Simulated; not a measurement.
# SnPdS4: one candidate of a structure search

Aim: relax a trial structure of SnPdS4 and see where it ends.

Computed with an electronic-structure code (DFT PBE, scalar-relativistic, plane waves, PAW, unless a step's input says otherwise).

## Step 1: The starting structure

The structure is cubic, space group F-43m (No. 216). Conventional cell: a = 8.028 Å, b = 8.028 Å, c = 8.028 Å, α = 90.00°, β = 90.00°, γ = 90.00°. Around Sn (site symmetry -43m) lie 12 S at 3.33 Å and 4 Pd at 3.48 Å. Pd (site symmetry -43m) has 12 S at 3.33 Å and 4 Sn at 3.48 Å as nearest neighbours. S (site symmetry 3m) has 6 S at 2.83 to 2.85 Å and 3 Sn at 3.33 Å and 3 Pd at 3.33 Å as nearest neighbours.

Structure file:

```cif
data_structure
_symmetry_space_group_name_H-M 'F-43m'
_symmetry_Int_Tables_number 216
_cell_length_a 8.0283
_cell_length_b 8.0283
_cell_length_c 8.0283
_cell_angle_alpha 90.000
_cell_angle_beta 90.000
_cell_angle_gamma 90.000
_cell_volume 517.45
loop_
_atom_site_label
_atom_site_type_symbol
_atom_site_symmetry_multiplicity
_atom_site_Wyckoff_symbol
_atom_site_fract_x
_atom_site_fract_y
_atom_site_fract_z
_atom_site_occupancy
Sn1 Sn 4 c 0.25000 0.25000 0.25000 1
Pd1 Pd 4 a 0.00000 0.00000 0.00000 1
S1 S 16 e 0.62462 0.12462 0.12462 1
```

The cell is invented: species swapped into a database cell of CaBiAu4 (F-43m, No. 216), with Sn on the Ca sites, Pd on the Bi sites and S on the Au sites. Lengths come from tabulated atomic sizes and are only a guess.

## Step 2: Probe: one point on a coarse mesh

input.yaml

```yaml
crystal:
  lattice:
    - [0.0, 4.01414621, 4.01414621]
    - [4.01414621, 0.0, 4.01414621]
    - [4.01414621, 4.01414621, 0.0]
  atoms:
    - { symbol: Sn, position: [0.75, 0.75, 0.75] }
    - { symbol: Pd, position: [0.0, 0.0, 0.0] }
    - { symbol: S, position: [0.37538324, 0.37538324, 0.87385029] }
    - { symbol: S, position: [0.87385029, 0.37538324, 0.37538324] }
    - { symbol: S, position: [0.37538324, 0.37538324, 0.37538324] }
    - { symbol: S, position: [0.37538324, 0.87385029, 0.37538324] }
basis:
  ecutwfc: 420
kpoints:
  mp_grid: { grid: [4, 4, 4] }
hamiltonian:
  xc: pbe
scf:
  occupations: { method: gaussian, width: 0.1 }
  lower_state_search: "off"
output:
  forces: true
  stress: true
  eigenvalues: true
```

Started as:

```
$ dft run input.yaml --threads 1 --pin off --max-ram 2560MiB --backend cpu --events-out ev --progress --plain --runs-dir out
```

What it wrote (excerpt; [...] marks lines left out):

```text
Warning: RAYON_NUM_THREADS=1 ignored (pool sized by the plan → 1); use --threads N
[...]
Pseudopotentials: kind: paw
Pseudopotential: Sn, paw, valence charge 14, recommended cutoff 420 eV (normal), Sn.paw
Pseudopotential: Pd, paw, valence charge 18, recommended cutoff 420 eV (normal), Pd.paw
Pseudopotential: S, paw, valence charge 6, recommended cutoff 420 eV (normal), S.paw
Functional definition: PBE
[...]
Crystal: 6 atoms, lattice volume = 129.363 Å³
Basis set: ecut = 420 eV, 2565 PW (Γ), exchange–correlation on 80×80×80 points (8 copies of the dense FFT grid, shifted against one another)
Bands: 34, of which v1, the nominal top of the filled ones, is band 28 counted from 1 (27 counted from 0)
Symmetry: 24 space group operations
[...]
SCF converged after 7 iterations
Free energy (F): -16600.135100 eV
[...]
E sigma→0 (E₀):  -16600.097784 eV
Entropy (-TS):   -0.074631 eV (-12.438 meV/atom)
Fermi energy:    8.177065 eV
[...]
--- Forces (eV/Å), atoms counted from 1 ---
  atom   1  Sn     0.00000000    -0.00000000     0.00000000
  atom   2  Pd    -0.00000000     0.00000000     0.00000000
  atom   3  S      0.04137707     0.04137707    -0.04137707
  atom   4  S     -0.04137707     0.04137707     0.04137707
  atom   5  S     -0.04137707    -0.04137707    -0.04137707
  atom   6  S      0.04137707    -0.04137707     0.04137707
[...]
--- Stress (GPa, compression-positive) ---
       -5.911349      -0.000000       0.000000
       -0.000000      -5.911349      -0.000000
        0.000000      -0.000000      -5.911349
  P = ⅓ Tr σ = -5.9113 GPa (-59.113 kbar)
--- Band table (eV; the first three rows and the last of 8) ---
[...]
```

It took 3.9 s on 1 thread of Intel Xeon Platinum 8259CL at 2.50GHz (Skylake/Cascade Lake), shared host; peak memory 0.41 GiB.

The probe gives pressure -5.9 GPa, largest force 0.07 eV/Å, gap on this mesh none (metal). A guess like this is first relaxed loosely on the coarse mesh.

## Step 3: Spin check on a coarse mesh

input.yaml: that of step 2 with these lines changed.

```diff
@@ -7,3 +7,3 @@
     - { symbol: Sn, position: [0.75, 0.75, 0.75] }
-    - { symbol: Pd, position: [0.0, 0.0, 0.0] }
+    - { symbol: Pd, position: [0.0, 0.0, 0.0], spin: 1.0 }
     - { symbol: S, position: [0.37538324, 0.37538324, 0.87385029] }
@@ -25 +25,4 @@
   eigenvalues: true
+  populations: true
+magnetization:
+  spin_polarized: true
```

Started as:

```
$ dft run input.yaml --threads 1 --pin off --max-ram 2560MiB --backend cpu --events-out ev --progress --plain --runs-dir out
```

What it wrote (excerpt; [...] marks lines left out):

```text
[...]
SCF converged after 21 iterations
Magnetization: 1.2881 μB (28.6441 up, 27.3559 down)
Absolute magnetization: 1.3344 μB (∫|ρ↑−ρ↓|, with the PAW one-centre terms)
Spin contamination: 0.0081 ħ² per cell (⟨S²⟩ above its minimum at these occupations)
[...]
        0.000000      -0.000000      -5.872886
  P = ⅓ Tr σ = -5.8729 GPa (-58.729 kbar)
--- Band table (eV; the first three rows and the last of 16) ---
[...]
--- Löwdin populations: 6 sites ---
  site symbol       q [e]    m [muB]
     0     Sn     13.5709    -0.0343
     1     Pd     17.4702     0.1597
     2      S      6.1600     0.2886
     3      S      6.1600     0.2886
     4      S      6.1600     0.2886
     5      S      6.1600     0.2886
  spilling = 0.005697 (of n_electrons = 56.000000)
```

Run time: 16 s. Hardware: 1 thread of Intel Xeon Platinum 8259CL at 2.50GHz (Skylake/Cascade Lake), shared host; peak memory 0.44 GiB.

Per atom:

| atom | moment in the atom's sphere (μB) | Löwdin electrons |
| --- | --- | --- |
| Sn1 | -0.01 | 13.57 |
| Pd2 | 0.17 | 17.47 |
| S3 | 0.25 | 6.16 |
| S4 | 0.25 | 6.16 |
| S5 | 0.25 | 6.16 |
| S6 | 0.25 | 6.16 |

The Löwdin counts miss 0.32 of the 56 electrons, which the atomic orbitals do not span, so they are no charges.

The same cell is solved with trial moments on Pd. The largest site moment that stays is 0.25 μB and the cell's total 1.29 μB. The workflow keeps spin only above 0.25 μB on a site, so the next run goes without spin, although a moment survived, so a magnetic state may lie a little lower.

## Step 4: A loose first relaxation

input.yaml: that of step 3 with these lines changed.

```diff
@@ -7,3 +7,3 @@
     - { symbol: Sn, position: [0.75, 0.75, 0.75] }
-    - { symbol: Pd, position: [0.0, 0.0, 0.0], spin: 1.0 }
+    - { symbol: Pd, position: [0.0, 0.0, 0.0] }
     - { symbol: S, position: [0.37538324, 0.37538324, 0.87385029] }
@@ -25,4 +25,6 @@
   eigenvalues: true
-  populations: true
-magnetization:
-  spin_polarized: true
+relax:
+  adjacent_minimum: "off"
+  f_tol: 0.04
+  max_steps: 70
+  cell: { stress_tol: 0.4 }
```

Started as:

```
$ dft run input.yaml --threads 1 --pin off --max-ram 2560MiB --backend cpu --events-out ev --progress --plain --runs-dir out
```

What it wrote:

```text
Warning: RAYON_NUM_THREADS=1 ignored (pool sized by the plan → 1); use --threads N
Engine: dft, x86_64-unknown-linux-gnu
[... 5 set-up lines as earlier in the session ...]
  parameter kappa = 0.804
  parameter beta = 0.06672455060314922
  exchange = pbe_x(kappa = kappa, mu = beta*pi^2/3)
  correlation = pbe_c(beta = beta)
Crystal: 6 atoms, lattice volume = 129.363 Å³
Basis set: ecut = 420 eV, 2565 PW (Γ), exchange–correlation on 80×80×80 points (8 copies of the dense FFT grid, shifted against one another)
Bands: 34, of which v1, the nominal top of the filled ones, is band 28 counted from 1 (27 counted from 0)
[... 1 set-up line as earlier in the session ...]
Space group: F-43m (ITA 216), of the structure as read, at distance tolerance 5.1e-5 Å
k-points: 8 of 64 (time reversal used)
Non-local potential: Sn, projectors of the file, l = 0: 2, l = 1: 2, l = 2: 2, l = 3: 2
Non-local potential: Pd, projectors of the file, l = 0: 2, l = 1: 2, l = 2: 2, l = 3: 1
Non-local potential: S, projectors of the file, l = 0: 2, l = 1: 2, l = 2: 2
PAW form: soft (Blöchl's): semilocal exchange-correlation on the pseudo side does not see the compensation charge
PAW one-centre angular grid: Sn, 590 points (default); XC on 64 Gauss nodes
PAW one-centre angular grid: Pd, 590 points (default); XC on 64 Gauss nodes
PAW one-centre angular grid: S, 110 points (default); XC on 64 Gauss nodes
Initial density: superposition of atomic densities (neutral atoms: chi_scale 0, normalization atom), corrected by the library's trained network
Initial wavefunctions: pseudopotential atomic-orbital guess
Functional: x = pbe(κ = 0.804, μ = 0.2195149727645171), c = pbe(β = 0.06672455060314922)
SCF iter   1: F=—  HF=-16600.151784 eV  |F-HF|=—  |Δ(HF+E_count)|=         —  Δρ=7.01e-3  dr2=6.97e-2  ethr=1.77e-3  ⟨swp⟩=6.4  Hψ=1120  notcnv=0
preconditioner: auto → Kerker (q_TF=auto, 2.373 Å⁻¹)  [metal: Δε(μ)=0.012 eV  Ē_g=9.638 eV  σ=0.100 eV  W_gap=0.07  n_scr=26 (ndim 8)  ℏωp=22.6 eV  f_vac=0.000  D(μ)=14.75/eV (n_scr^D=180)]
SCF iter   2: F=—  HF=-16600.139554 eV  |F-HF|=—  |Δ(HF+E_count)|=   1.22e-2  Δρ=3.16e-3  dr2=1.88e-2  ethr=1.24e-4  ⟨swp⟩=1.0  Hψ=336  notcnv=0
SCF iter   3: F=—  HF=-16600.135379 eV  |F-HF|=—  |Δ(HF+E_count)|=   4.17e-3  Δρ=5.83e-4  dr2=1.23e-3  ethr=3.37e-5  ⟨swp⟩=2.4  Hψ=378  notcnv=0
SCF iter   4: F=—  HF=-16600.135142 eV  |F-HF|=—  |Δ(HF+E_count)|=   2.37e-4  Δρ=1.79e-4  dr2=1.21e-4  ethr=2.20e-6  ⟨swp⟩=2.0  Hψ=330  notcnv=0
SCF iter   5: F=—  HF=-16600.135112 eV  |F-HF|=—  |Δ(HF+E_count)|=   3.00e-5  Δρ=4.41e-5  dr2=3.13e-6  ethr=2.16e-7  ⟨swp⟩=2.2  Hψ=397  notcnv=0
SCF iter   6: F=—  HF=-16600.135100 eV  |F-HF|=—  |Δ(HF+E_count)|=   1.25e-5  Δρ=8.08e-6  dr2=1.00e-7  ethr=5.60e-9  ⟨swp⟩=2.5  Hψ=448  notcnv=0
SCF iter   7: F=-16600.135100 eV  HF=-16600.135100 eV  |F-HF|=4.20e-9  |Δ(HF+E_count)|=   6.52e-9  Δρ=2.63e-6  dr2=1.25e-8  ethr=1.79e-10  ⟨swp⟩=7.9  Hψ=1168  notcnv=0
SCF 1 converged in 7 iterations: F = -16600.135100 eV  dr2 = 1.25e-8
relax step   1: F+E_penalty+E_count = -16600.13509966 eV  Δ(F+E_penalty+E_count) = +0.000e0 eV  max|allowed force component| = 4.138e-2 eV/Å  Δτ_max = 0.0000 Å  P = -5.911 GPa  Ω = 129.363 Å³  (7 SCF iters, dr2 threshold 1.00e-7 eV, accepted)
Crystal: 6 atoms, lattice volume = 113.547 Å³
Basis set: ecut = 420 eV, 2229 PW (Γ), exchange–correlation on 80×80×80 points (8 copies of the dense FFT grid, shifted against one another)
Initial density: handed on by an earlier stage of this run
Initial wavefunctions: those handed on with the density
iter 1 solved again at ethr=4.89e-4 eV; its pass at ethr=3.10e-3 eV (dr2=2.74e-1 eV) is discarded
SCF iter   1: F=—  HF=-16600.485086 eV  |F-HF|=—  |Δ(HF+E_count)|=         —  Δρ=1.07e-2  dr2=2.80e-1  ethr=4.89e-4  ⟨swp⟩=1.0  Hψ=1308  notcnv=0
preconditioner: auto → Kerker (q_TF=auto, 2.425 Å⁻¹)  [metal: Δε(μ)=0.046 eV  Ē_g=10.161 eV  σ=0.100 eV  W_gap=0.25  n_scr=26 (ndim 8)  ℏωp=24.1 eV  f_vac=0.000  D(μ)=13.56/eV (n_scr^D=180)]
SCF iter   2: F=—  HF=-16600.459880 eV  |F-HF|=—  |Δ(HF+E_count)|=   2.52e-2  Δρ=5.03e-3  dr2=7.68e-2  ethr=4.89e-4  ⟨swp⟩=1.0  Hψ=272  notcnv=0
SCF iter   3: F=—  HF=-16600.447097 eV  |F-HF|=—  |Δ(HF+E_count)|=   1.28e-2  Δρ=1.37e-3  dr2=6.91e-3  ethr=1.37e-4  ⟨swp⟩=1.1  Hψ=278  notcnv=0
SCF iter   4: F=—  HF=-16600.445641 eV  |F-HF|=—  |Δ(HF+E_count)|=   1.46e-3  Δρ=2.61e-4  dr2=1.05e-4  ethr=1.23e-5  ⟨swp⟩=1.6  Hψ=361  notcnv=0
SCF iter   5: F=—  HF=-16600.445674 eV  |F-HF|=—  |Δ(HF+E_count)|=   3.23e-5  Δρ=5.62e-5  dr2=3.44e-6  ethr=1.88e-7  ⟨swp⟩=2.5  Hψ=470  notcnv=0
SCF iter   6: F=-16600.445674 eV  HF=-16600.445674 eV  |F-HF|=1.76e-7  |Δ(HF+E_count)|=   8.77e-7  Δρ=1.30e-5  dr2=2.74e-7  ethr=1.07e-9  ⟨swp⟩=7.2  Hψ=1188  notcnv=0
SCF 2 converged in 6 iterations: F = -16600.445674 eV  dr2 = 2.74e-7
relax step   2: F+E_penalty+E_count = -16600.44567430 eV  Δ(F+E_penalty+E_count) = -3.106e-1 eV  max|allowed force component| = 5.955e-2 eV/Å  Δτ_max = 0.0103 Å  P = +0.525 GPa  Ω = 113.547 Å³  energy of the carried Pulay correction = +1.761e-3 eV  (6 SCF iters, dr2 threshold 6.00e-7 eV, accepted)
Crystal: 6 atoms, lattice volume = 114.575 Å³
iter 1 solved again at ethr=1.92e-6 eV; its pass at ethr=3.10e-3 eV (dr2=1.07e-3 eV) is discarded
SCF iter   1: F=—  HF=-16600.449372 eV  |F-HF|=—  |Δ(HF+E_count)|=         —  Δρ=7.83e-4  dr2=1.26e-3  ethr=1.92e-6  ⟨swp⟩=2.0  Hψ=1286  notcnv=0
preconditioner: auto → Kerker (q_TF=auto, 2.421 Å⁻¹)  [metal: Δε(μ)=0.014 eV  Ē_g=10.101 eV  σ=0.100 eV  W_gap=0.08  n_scr=26 (ndim 8)  ℏωp=24.0 eV  f_vac=0.000  D(μ)=13.26/eV (n_scr^D=168)]
SCF iter   2: F=—  HF=-16600.449251 eV  |F-HF|=—  |Δ(HF+E_count)|=   1.21e-4  Δρ=3.66e-4  dr2=3.18e-4  ethr=1.92e-6  ⟨swp⟩=1.0  Hψ=272  notcnv=0
SCF iter   3: F=—  HF=-16600.449219 eV  |F-HF|=—  |Δ(HF+E_count)|=   3.16e-5  Δρ=1.08e-4  dr2=3.33e-5  ethr=5.68e-7  ⟨swp⟩=1.1  Hψ=278  notcnv=0
SCF iter   4: F=—  HF=-16600.449212 eV  |F-HF|=—  |Δ(HF+E_count)|=   6.80e-6  Δρ=3.10e-5  dr2=1.64e-6  ethr=5.95e-8  ⟨swp⟩=2.2  Hψ=362  notcnv=0
iter 5 did not close the SCF: its close was put off for the readings that it lacked (scf_convergence_deferred on its scf_iter line)
SCF iter   5: F=-16600.449212 eV  HF=-16600.449212 eV  |F-HF|=1.46e-8  |Δ(HF+E_count)|=   3.81e-7  Δρ=5.48e-6  dr2=3.37e-8  ethr=2.93e-9  ⟨swp⟩=2.4  Hψ=461  notcnv=0
SCF iter   6: F=-16600.449212 eV  HF=-16600.449212 eV  |F-HF|=3.76e-9  |Δ(HF+E_count)|=   3.64e-9  Δρ=1.95e-6  dr2=5.45e-9  ethr=6.01e-11  ⟨swp⟩=1.9  Hψ=806  notcnv=0
SCF 3 converged in 6 iterations: F = -16600.449212 eV  dr2 = 5.45e-9
relax step   3: F+E_penalty+E_count = -16600.44921176 eV  Δ(F+E_penalty+E_count) = -3.537e-3 eV  max|allowed force component| = 2.308e-2 eV/Å  Δτ_max = 0.0081 Å  P = -0.070 GPa  Ω = 114.575 Å³  energy of the carried Pulay correction = +1.639e-3 eV  (6 SCF iters, dr2 threshold 6.00e-7 eV, accepted)
Initial wavefunctions: pseudopotential atomic-orbital guess (no wavefunctions were taken with the density)
iter 1 solved again at ethr=1.22e-7 eV; its pass at ethr=3.10e-3 eV (dr2=6.81e-5 eV) is discarded
SCF iter   1: F=—  HF=-16600.447284 eV  |F-HF|=—  |Δ(HF+E_count)|=         —  Δρ=1.53e-4  dr2=4.20e-6  ethr=1.22e-7  ⟨swp⟩=3.5  Hψ=1829  notcnv=0
preconditioner: auto → Kerker (q_TF=auto, 2.421 Å⁻¹)  [metal: Δε(μ)=0.016 eV  Ē_g=10.102 eV  σ=0.100 eV  W_gap=0.09  n_scr=26 (ndim 8)  ℏωp=24.0 eV  f_vac=0.000  D(μ)=13.26/eV (n_scr^D=168)]
SCF iter   2: F=—  HF=-16600.447310 eV  |F-HF|=—  |Δ(HF+E_count)|=   2.65e-5  Δρ=7.71e-5  dr2=1.51e-6  ethr=7.49e-9  ⟨swp⟩=2.0  Hψ=484  notcnv=0
SCF iter   3: F=—  HF=-16600.447312 eV  |F-HF|=—  |Δ(HF+E_count)|=   1.38e-6  Δρ=1.38e-5  dr2=6.64e-8  ethr=2.70e-9  ⟨swp⟩=2.0  Hψ=476  notcnv=0
iter 4 did not close the SCF: its close was put off for the readings that it lacked (scf_convergence_deferred on its scf_iter line)
SCF iter   4: F=-16600.447312 eV  HF=-16600.447312 eV  |F-HF|=8.99e-10  |Δ(HF+E_count)|=   5.54e-8  Δρ=1.18e-6  dr2=1.90e-9  ethr=1.19e-10  ⟨swp⟩=2.1  Hψ=395  notcnv=0
iter 5 did not close the SCF: its close was put off for the readings that it lacked (scf_convergence_deferred on its scf_iter line)
SCF iter   5: F=-16600.447312 eV  HF=-16600.447312 eV  |F-HF|=1.46e-10  |Δ(HF+E_count)|=  4.73e-11  Δρ=2.38e-7  dr2=1.71e-10  ethr=3.40e-12  ⟨swp⟩=2.9  Hψ=501  notcnv=0
SCF iter   6: F=-16600.447312 eV  HF=-16600.447312 eV  |F-HF|=1.09e-11  |Δ(HF+E_count)|=  4.73e-11  Δρ=9.48e-8  dr2=1.10e-11  ethr=1.00e-12  ⟨swp⟩=2.6  Hψ=770  notcnv=0
SCF 4 converged in 6 iterations: F = -16600.447312 eV  dr2 = 1.10e-11
relax step   4: F+E_penalty+E_count = -16600.44731177 eV  Δ(F+E_penalty+E_count) = +1.900e-3 eV  max|allowed force component| = 2.314e-2 eV/Å  Δτ_max = 0.0000 Å  P = -0.064 GPa  Ω = 114.575 Å³  stress off target by 6.40e-2 GPa  SCF on the basis re-selected at this cell (its energy is not comparable with the rows above)  (6 SCF iters)
basis re-selected at this cell: Δ(F+E_penalty+E_count) = +1.900e-3 eV, ΔP = +0.006 GPa vs the last step (what re-selecting the basis moved, of the pressure what is left beyond the Pulay correction that the steps carried, after the strain that the cell walked since its last selection, with what the two solves' SCF thresholds leave and, on support functions, any second-order correction that the steps lacked; it is no measure of the basis error at this ecutwfc). This SCF's stress stands 6.40e-2 GPa from its target on what of the cell is left free (relax.cell.stress_tol is 4.00e-1 GPa) and its largest allowed force component is 2.31e-2 eV/Å (relax.f_tol is 4.00e-2 eV/Å): within both
SCF converged after 6 iterations
Free energy (F): -16600.447312 eV
Harris-Foulkes:  -16600.447312 eV  (|F-HF|=1.09e-11)
Internal energy: -16600.381021 eV  (E = F + TS)
E sigma→0 (E₀):  -16600.414166 eV
Entropy (-TS):   -0.066291 eV (-11.048 meV/atom)
Fermi energy:    10.035994 eV
--- Per-component energies (eV) ---
  E_band       = -312.726102
  E_kinetic    = 1117.473816
  E_local      = -3920.929865  (includes V_loc(G=0)·N_el)
  E_nonlocal   = 306.071164
  E_hartree    = 1767.790365
  E_xc         = -934.106606
  E_vxc        = -649.555716  (∫ρ·V_xc dr)
  E_paw        = -10285.718179  (= ΣΔE_a)
  E_vpaw       = -701.366496  (= ΣTr[D̂ρ^β])
  E_aug_tail   = 0.000211  (compensation charges beyond the density's cutoff)
  E_ewald      = -4650.961928
  E_smearing   = -0.066291  (= −TS)
  E_closure    = 0.000000  (closes the sum)
  Σ components = -16600.447312   (vs F -16600.447312, Δ=0.00e0)
--- Forces (eV/Å), atoms counted from 1 ---
  atom   1  Sn     0.00000000    -0.00000000     0.00000000
  atom   2  Pd    -0.00000000     0.00000000     0.00000000
  atom   3  S      0.02314242     0.02314242    -0.02314242
  atom   4  S     -0.02314242     0.02314242     0.02314242
  atom   5  S     -0.02314242    -0.02314242    -0.02314242
  atom   6  S      0.02314242    -0.02314242     0.02314242
  max |Σ_I F_I| component: 3.12e-17 eV/Å
--- Stress (GPa, compression-positive) ---
       -0.063977       0.000000       0.000000
        0.000000      -0.063977       0.000000
        0.000000       0.000000      -0.063977
  P = ⅓ Tr σ = -0.0640 GPa (-0.640 kbar)
--- Band table (eV; the first three rows and the last of 8) ---
  k-point 0: bands = ["-73.1361", "-38.9311", "-38.9311", "-38.9311", "-11.9524", "-11.9524", "-11.9524", "-11.9497", "-11.9497", "-5.7694", "-1.7056", "-1.7056", "-1.7056", "2.0619", "3.7948", "4.2439", "4.2439", "4.2439", "5.6656", "5.6656", "8.5556", "8.5556", "8.5556", "9.2504", "9.2504", "10.5260", "10.5260", "10.5260", "10.9566", "10.9566", "10.9566", "11.9851", "12.1516", "12.1516"]
  k-point 1: bands = ["-73.1361", "-38.9311", "-38.9311", "-38.9311", "-11.9525", "-11.9521", "-11.9521", "-11.9498", "-11.9498", "-5.4770", "-2.5867", "-1.7614", "-1.7614", "2.5101", "3.4080", "4.5292", "4.5292", "5.8430", "5.8430", "5.8437", "8.2216", "8.2549", "8.2549", "9.0631", "9.0631", "9.8873", "9.9451", "9.9451", "10.5291", "10.9857", "11.3830", "11.3830", "12.2870", "12.2870"]
  k-point 2: bands = ["-73.1361", "-38.9311", "-38.9311", "-38.9311", "-11.9527", "-11.9519", "-11.9519", "-11.9497", "-11.9497", "-5.0043", "-3.4839", "-1.8144", "-1.8144", "2.2330", "4.3615", "4.6970", "4.6970", "6.6894", "6.6894", "7.2766", "7.4435", "7.4435", "7.5101", "8.7944", "8.7944", "8.8920", "9.1854", "9.1854", "10.5917", "11.0153", "11.8388", "11.8388", "13.1163", "13.1371"]
  k-point 7: bands = ["-73.1361", "-38.9311", "-38.9311", "-38.9311", "-11.9530", "-11.9514", "-11.9514", "-11.9505", "-11.9497", "-4.3023", "-4.1769", "-2.0575", "-2.0126", "2.4112", "4.6166", "4.8718", "4.9114", "6.8117", "6.9253", "7.1495", "7.2519", "7.9668", "8.1589", "8.6526", "8.7324", "8.8475", "9.1859", "9.5888", "9.7869", "10.7588", "10.8006", "12.2076", "12.4358", "12.5737"]
--- Relaxed structure (3 steps of the walk, 3 accepted, 1 SCFs on fresh bases) ---
  F+E_penalty+E_count = -16600.44731177 eV   max|allowed force component| = 2.314e-2 eV/Å   (the final SCF, on the basis selected at the relaxed cell)
  cell:  # Å, volume = 114.5751 Å³
    - [-2.2674405546385377e-33, 3.854961847194329, 3.854961847194329]
    - [3.854961847194329, -4.254635647467817e-33, 3.854961847194329]
    - [3.854961847194329, 3.854961847194329, -5.4010943548693255e-33]
  atoms:
    - { symbol: Sn, position: [0.75, 0.75, 0.75] }
    - { symbol: Pd, position: [1.800656258067635e-20, -1.2604428370350547e-19, 1.800656258067522e-20] }
    - { symbol: S, position: [0.3740581930798757, 0.3740581930798757, 0.8778254207603728] }
    - { symbol: S, position: [0.8778254207603728, 0.3740581930798757, 0.37405819307987576] }
    - { symbol: S, position: [0.3740581930798757, 0.3740581930798757, 0.3740581930798757] }
    - { symbol: S, position: [0.3740581930798757, 0.8778254207603728, 0.37405819307987576] }
```

It took 15 s on 1 thread of Intel Xeon Platinum 8259CL at 2.50GHz (Skylake/Cascade Lake), shared host; peak memory 0.43 GiB.

The steps of the relaxation:

| step | E - E(step 1) (eV/cell) | largest force component (eV/Å) | pressure (GPa) | volume (Å³) |
| --- | --- | --- | --- | --- |
| 1 | 0.0000 | 0.0414 | -5.91 | 129.36 |
| 2 | -0.3106 | 0.0596 | 0.52 | 113.55 |
| 3 | -0.3141 | 0.0231 | -0.07 | 114.58 |
| 4 | -0.3122 | 0.0231 | -0.06 | 114.58 |

Step 1 is the start. Step 4 repeats the geometry before it on a plane-wave basis chosen anew for that cell, so its energy need not be comparable with the rows above.

Lengths and angles in the start's conventional setting:

|  | before | after | change |
| --- | --- | --- | --- |
| a (Å) | 8.028 | 7.710 | -4.0 % |
| b (Å) | 8.028 | 7.710 | -4.0 % |
| c (Å) | 8.028 | 7.710 | -4.0 % |
| volume (Å³/atom) | 21.56 | 19.10 | -11.4 % |
| shortest distance (Å) | 2.830 | 2.705 | -4.4 % |
| space group (0.01 Å) | F-43m | F-43m | same |

The run keeps the 24 symmetry operations of the start, so it could not have lowered the symmetry.

(Part 1 of 2 ends here.)
